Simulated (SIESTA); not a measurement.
# InPt: equation of state with PBEsol

InPt:

```
Pt In
1.0
     1.58244    0.91362    4.32863
    -1.58244    0.91362    4.32863
     0.00000   -1.82725    4.32863
Pt In
1 1
Direct
  0.00000 0.00000 0.00000
  0.50000 0.50000 0.50000
```

The cell comes from a database or a generator and needn't be the stable form of this composition.

| Property | Result |
| --- | --- |
| Program | SIESTA 5.4.2 |
| Task | equation of state |
| Functional | PBEsol |
| Potentials or basis | PseudoDojo 0.4 standard (PBEsol files) |
| Basis | DZP (energy shift 0.003 Ry; two zetas on semicore shells) |
| Grid cutoff | 800 Ry |
| Energy shift | 0.003 Ry |
| k mesh | 10 × 10 × 10 |
| Occupations | fermi-dirac, width 0.05 eV |
| Spin | no spin polarisation |

* Equilibrium volume: 18.00 Å³/atom
* Bulk modulus at fixed shape and positions: 156 GPa
* Pressure derivative of the bulk modulus: 5.9

Energy against volume, from the lowest point:
```tsv
volume (Å³/atom)	energy (meV/atom)
17.648	3.43
18.023	0.00
18.399	4.08
18.774	14.83
19.150	31.18
19.525	52.36
19.901	77.84
```

All runs of the series together: 34 min on 1 thread of Arm Neoverse V1, on a shared host.

Caveat: short orbitals over semicore shells can move pressures by several GPa; the cell was scaled at fixed shape and fractional positions, which overstates the stiffness of a crystal with free parameters, most of all of layers and chains; the basis of atomic orbitals isn't converged, which shifts pressures, moduli and gaps. The run has no spin-orbit coupling, so splittings on Pt are missing.
